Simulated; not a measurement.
# C₄H₆F₄: single points with varied inputs

How do the results and run time of C₄H₆F₄ respond when the settings are drawn wide?

Method: the settings change from run to run; program: unnamed code, Gaussian basis.

### 1 The relaxed structure

An earlier PBE0-D4 in a triple-zeta def2 set relaxation fixed the geometry.

SMILES `FCC(CF)C(F)F`, 14 atoms, charge 0, spin multiplicity 1.

Atoms are counted from 1 here; the program's logs count them from 0.

Bond lengths: F1–C2 1.383 Å, C2–C3 1.517 Å, C2–H9 1.093 Å, C2–H10 1.091 Å, C3–C4 1.515 Å, C3–C6 1.513 Å, C3–H11 1.095 Å, C4–F5 1.383 Å, C4–H12 1.094 Å, C4–H13 1.091 Å, C6–F7 1.362 Å, C6–F8 1.358 Å, C6–H14 1.093 Å. Angles: F1–C2–C3 109.1°, F1–C2–H9 107.9°, F1–C2–H10 108.2°, C3–C2–H9 111.6°, C3–C2–H10 110.8°, H9–C2–H10 109.1°, C2–C3–C4 111.1°, C2–C3–C6 111.2°, C2–C3–H11 108.3°, C4–C3–C6 110.9°, C4–C3–H11 108.4°, C6–C3–H11 106.7°, C3–C4–F5 109.7°, C3–C4–H12 111.1°, C3–C4–H13 110.3°, F5–C4–H12 107.9°, F5–C4–H13 108.3°, H12–C4–H13 109.4° and more.

Coordinates:

```
F     0.6628   -1.8563   -1.4073
C    -0.3549   -1.0526   -0.9276
C     0.1607   -0.2492    0.2520
C     1.2352    0.7266   -0.1810
F     1.7967    1.3273    0.9314
C    -0.9665    0.4687    0.9611
F    -1.6472    1.2615    0.0870
F    -1.8554   -0.4285    1.4602
H    -0.6835   -0.4034   -1.7436
H    -1.1839   -1.6953   -0.6260
H     0.5967   -0.9446    0.9770
H     0.8186    1.5149   -0.8152
H     2.0255    0.2040   -0.7230
H    -0.6176    1.0977    1.7837
```

### 2 wPBEh/def2-SVP

This run has charge +1, multiplicity 2, density fitting with def2-universal-jkfit, high accuracy.

in.yaml

```yaml
crystal:
  periodic: [false, false, false]
  atoms:
    - {symbol: F, position_ang: [0.662761, -1.856347, -1.407327]}
    - {symbol: C, position_ang: [-0.354883, -1.052576, -0.927599]}
    - {symbol: C, position_ang: [0.160721, -0.249174, 0.252010]}
    - {symbol: C, position_ang: [1.235178, 0.726570, -0.180979]}
    - {symbol: F, position_ang: [1.796702, 1.327342, 0.931387]}
    - {symbol: C, position_ang: [-0.966498, 0.468748, 0.961112]}
    - {symbol: F, position_ang: [-1.647201, 1.261518, 0.087011]}
    - {symbol: F, position_ang: [-1.855393, -0.428504, 1.460154]}
    - {symbol: H, position_ang: [-0.683500, -0.403443, -1.743598]}
    - {symbol: H, position_ang: [-1.183895, -1.695268, -0.626004]}
    - {symbol: H, position_ang: [0.596724, -0.944563, 0.976968]}
    - {symbol: H, position_ang: [0.818568, 1.514896, -0.815172]}
    - {symbol: H, position_ang: [2.025455, 0.204031, -0.722996]}
    - {symbol: H, position_ang: [-0.617638, 1.097671, 1.783734]}
basis:
  gaussian: {orbitals: def2-SVP, fitting: {mean_field: def2-universal-jkfit}}
total_charge: 1
magnetization: {spin_polarized: true, initial_magnetization: 1}
hamiltonian: {xc: {name: wPBEh}}
accuracy: high
```

On the command line:

```console
$ dft run in.yaml --threads 2 --pin off --events-out ev --progress --plain --max-ram 32768MiB --backend cpu
```

The log of the run:

```text
Functional definition: wPBEh
  name "wPBEh"
  cite "Heyd, Scuseria & Ernzerhof, J. Chem. Phys. 118, 8207 (2003) doi:10.1063/1.1564060"
  cite "Krukau, Vydrov, Izmaylov & Scuseria, J. Chem. Phys. 125, 224106 (2006) doi:10.1063/1.2404663"
  cite "Heyd & Scuseria, J. Chem. Phys. 120, 7274 (2004) doi:10.1063/1.1668634"
  cite "Ernzerhof & Perdew, J. Chem. Phys. 109, 3313 (1998) doi:10.1063/1.476928"
  cite "Perdew, Burke & Ernzerhof, Phys. Rev. Lett. 77, 3865 (1996) doi:10.1103/PhysRevLett.77.3865"
  parent pbe
  parameter a = 0.25
  parameter omega = 0.11/bohr
  exchange = wpbe_x - a*pbe_x_sr(omega) + a*exact_x_sr(omega)
  correlation = pbe_c
716 factors; integrals over basis functions are off by at most 2.2e-1 eV
716 factors; integrals over basis functions are off by at most 2.6e-10 eV
mean field evaluation 1: about -15070.1394 eV, gradient 3.9e1 eV
mean field evaluation 2: about -15065.5824 eV, gradient 5.0e1 eV
mean field evaluation 4: about -15075.8212 eV, gradient 8.3e0 eV
mean field evaluation 8: about -15076.1570 eV, gradient 3.7e-1 eV
mean field evaluation 16: about -15076.1734 eV, gradient 4.7e-2 eV
mean field evaluation 32: about -15076.1022 eV, gradient 1.2e0 eV
mean field -15076.17336436 eV, -554.0391521428 hartree, gradient 2.7e-8 eV, S^2 0.752335; 7 other end points of the search recorded, 0 dependent functions left out
reference -15076.17336734 eV, -554.0391522524 hartree; 33, 32 occupied and 109, 110 virtual orbitals, 716 factors
Total energy: -15076.17336734 eV, -554.0391522524 hartree
```

Run time: 32 s. Hardware: 2 threads of AMD EPYC 7R13, shared host; peak memory 0.78 GiB.

⟨S²⟩ 0.752.

### 3 revPBE/def2-SVP

Set apart from the defaults: D3(BJ) with three-body dispersion.

in.yaml: that of step 2 with these lines changed.

```diff
@@ -18,6 +18,3 @@
 basis:
-  gaussian: {orbitals: def2-SVP, fitting: {mean_field: def2-universal-jkfit}}
-total_charge: 1
-magnetization: {spin_polarized: true, initial_magnetization: 1}
-hamiltonian: {xc: {name: wPBEh}}
-accuracy: high
+  gaussian: {orbitals: def2-SVP}
+hamiltonian: {xc: {name: revPBE}, dispersion: d3bjatm}
```

Same command.

The log of the run:

```text
Functional definition: revPBE
  name "revPBE"
  cite "Zhang & Yang, Phys. Rev. Lett. 80, 890 (1998) doi:10.1103/PhysRevLett.80.890"
  cite "Perdew, Burke & Ernzerhof, Phys. Rev. Lett. 77, 3865 (1996) doi:10.1103/PhysRevLett.77.3865"
  parameter kappa = 1.245
  parameter beta = 0.06672455060314922
  exchange = pbe_x(kappa = kappa, mu = beta*pi^2/3)
  correlation = pbe_c(beta = beta)
1572 factors; their error is unknown
mean field evaluation 1: about -15090.9647 eV, gradient 5.0e1 eV
mean field evaluation 2: about -15088.0859 eV, gradient 6.1e1 eV
mean field evaluation 4: about -15096.6259 eV, gradient 4.1e0 eV
mean field evaluation 8: about -15096.6450 eV, gradient 5.4e-2 eV
mean field evaluation 16: about -15096.5457 eV, gradient 1.3e-4 eV
mean field -15096.54573222 eV, -554.7878228530 hartree, gradient 6.5e-5 eV, S^2 0.000000; 0 other end points of the search recorded, 0 dependent functions left out
reference -15096.54576661 eV, -554.7878241168 hartree; 33, 33 occupied and 109, 109 virtual orbitals, 1572 factors
Total energy: -15097.28167705 eV, -554.8148683264 hartree
```

Wall time 2.3 s (2 threads of AMD EPYC 7R13, shared host).

### 4 RPA/cc-pVTZ

Set apart from the defaults: atoms shaken by 0.08 Å, finite nuclei, high accuracy.

in.yaml

```yaml
crystal:
  periodic: [false, false, false]
  atoms:
    - {symbol: F, position_ang: [0.640430, -1.758670, -1.342608]}
    - {symbol: C, position_ang: [-0.391606, -0.993074, -1.026532]}
    - {symbol: C, position_ang: [0.133045, -0.264834, 0.240662]}
    - {symbol: C, position_ang: [1.352302, 0.807868, -0.091369]}
    - {symbol: F, position_ang: [1.732837, 1.412619, 0.949557]}
    - {symbol: C, position_ang: [-1.017183, 0.545793, 1.074885]}
    - {symbol: F, position_ang: [-1.682313, 1.210205, -0.105437]}
    - {symbol: F, position_ang: [-1.828534, -0.324803, 1.424097]}
    - {symbol: H, position_ang: [-0.645707, -0.544024, -1.705798]}
    - {symbol: H, position_ang: [-1.143845, -1.573960, -0.670731]}
    - {symbol: H, position_ang: [0.442363, -0.906171, 1.002895]}
    - {symbol: H, position_ang: [0.758791, 1.514870, -0.919483]}
    - {symbol: H, position_ang: [1.861307, 0.382707, -0.627889]}
    - {symbol: H, position_ang: [-0.739194, 1.079170, 1.701549]}
basis:
  gaussian: {orbitals: cc-pVTZ, nuclear_model: gaussian}
hamiltonian: {xc: {name: HF}}
correlation: {method: rpa}
accuracy: high
```

On the command line:

```console
$ dft run in.yaml --threads 2 --pin off --events-out ev --progress --plain --max-ram 32768MiB --backend cuda --devices 0, --max-vram 18GiB
```

The log of the run:

```text
Functional definition: HF
  name "HF"
  cite "Fock, Z. Phys. 61, 126 (1930) doi:10.1007/BF01340294"
  parent pbe
  exchange = exact_x
  correlation = 0
5882 factors; integrals over basis functions are off by at most 1.2e-8 eV
mean field evaluation 1: about -15034.7718 eV, gradient 4.3e1 eV
mean field evaluation 2: about -15035.0947 eV, gradient 4.3e1 eV
mean field evaluation 4: about -15039.0036 eV, gradient 5.5e0 eV
mean field evaluation 8: about -15039.0731 eV, gradient 3.2e-1 eV
mean field evaluation 16: about -15039.0734 eV, gradient 1.4e-8 eV
mean field -15039.07344015 eV, -552.6757550755 hartree, gradient 1.5e-8 eV, S^2 0.000000; 0 other end points of the search recorded, 0 dependent functions left out
8 core orbitals not correlated: weight in the atoms' cores, before any rotation towards them, 1.000 or more for the frozen orbitals, at most 0.000 for the correlated occupied ones
reference -15039.07344015 eV, -552.6757550755 hartree; 25, 25 occupied and 291, 291 virtual orbitals, 5882 factors
Total energy: -15092.34008110 eV, -554.6332680250 hartree
```

Wall time 12 s (1 × H100 (card shared with other runs) with 2 threads of AMD EPYC 7R13, shared host); peak host memory 3.2 GiB.

### 5 wB97M-V/def2-mTZVP

in.yaml

```yaml
crystal:
  periodic: [false, false, false]
  atoms:
    - {symbol: F, position_ang: [0.662761, -1.856347, -1.407327]}
    - {symbol: C, position_ang: [-0.354883, -1.052576, -0.927599]}
    - {symbol: C, position_ang: [0.160721, -0.249174, 0.252010]}
    - {symbol: C, position_ang: [1.235178, 0.726570, -0.180979]}
    - {symbol: F, position_ang: [1.796702, 1.327342, 0.931387]}
    - {symbol: C, position_ang: [-0.966498, 0.468748, 0.961112]}
    - {symbol: F, position_ang: [-1.647201, 1.261518, 0.087011]}
    - {symbol: F, position_ang: [-1.855393, -0.428504, 1.460154]}
    - {symbol: H, position_ang: [-0.683500, -0.403443, -1.743598]}
    - {symbol: H, position_ang: [-1.183895, -1.695268, -0.626004]}
    - {symbol: H, position_ang: [0.596724, -0.944563, 0.976968]}
    - {symbol: H, position_ang: [0.818568, 1.514896, -0.815172]}
    - {symbol: H, position_ang: [2.025455, 0.204031, -0.722996]}
    - {symbol: H, position_ang: [-0.617638, 1.097671, 1.783734]}
basis:
  gaussian: {orbitals: def2-mTZVP}
hamiltonian: {xc: {name: wB97M-V}}
output: {forces: true}
```

On the command line:

```console
$ dft run in.yaml --threads 2 --pin off --events-out ev --progress --plain --max-ram 32768MiB --backend cpu
```

The log of the run, shortened:

```text
Functional definition: wB97M-V
  name "wB97M-V"
  cite "Mardirossian & Head-Gordon, J. Chem. Phys. 144, 214110 (2016) doi:10.1063/1.4952647"
  cite "Becke, J. Chem. Phys. 107, 8554 (1997) doi:10.1063/1.475007"
  cite "Vydrov & Van Voorhis, J. Chem. Phys. 133, 244103 (2010) doi:10.1063/1.3521275"
  # Of w^i u^j: cxij and so on, Table III.
[...]
  gx(w, u) = 1 - cx + cx01*u + cx10*w
  gss(w, u) = css00 + css04*u^4 + css10*w + css20*w^2 + css43*w^4*u^3
  gos(w, u) = cos00 + cos10*w + (cos20 + cos21*u)*w^2 + (cos60 + cos61*u)*w^6
[...]
      + integral(e_c_pw_mod_opposite_spin*gos(b97_w_opposite, b97_u_opposite)) + vv10(b, c)
1508 factors; integrals over basis functions are off by at most 1.1e-3 eV
377 factors; integrals over basis functions are off by at most 4.0e-6 eV
[...]
Atom 4 at     1.796702     1.327342     0.931387 Å, force     0.146867     0.177126     0.358519 eV/Å
Atom 5 at    -0.966498     0.468748     0.961112 Å, force     0.462514     0.166624     0.275917 eV/Å
Atom 6 at    -1.647201     1.261518     0.087011 Å, force    -0.193696     0.234353    -0.304960 eV/Å
Atom 7 at    -1.855393    -0.428504     1.460154 Å, force    -0.276651    -0.299308     0.142510 eV/Å
Atom 8 at    -0.683500    -0.403443    -1.743598 Å, force     0.004082    -0.034445     0.051929 eV/Å
Atom 9 at    -1.183895    -1.695268    -0.626004 Å, force     0.042806     0.045585    -0.026801 eV/Å
Atom 10 at     0.596724    -0.944563     0.976968 Å, force    -0.013838     0.029072    -0.035300 eV/Å
Atom 11 at     0.818568     1.514896    -0.815172 Å, force     0.027365    -0.052289     0.019790 eV/Å
Atom 12 at     2.025455     0.204031    -0.722996 Å, force    -0.056867     0.036196     0.024500 eV/Å
Atom 13 at    -0.617638     1.097671     1.783734 Å, force    -0.028920    -0.054357    -0.064660 eV/Å
Dipole moment:     0.011608     0.032731    -0.083144 e Å
```

It took 14 s on 2 threads of AMD EPYC 7R13, shared host; peak memory 0.66 GiB.

Largest force 0.564 eV/Å, dipole 0.43 D.

[end of part 1 of 2]
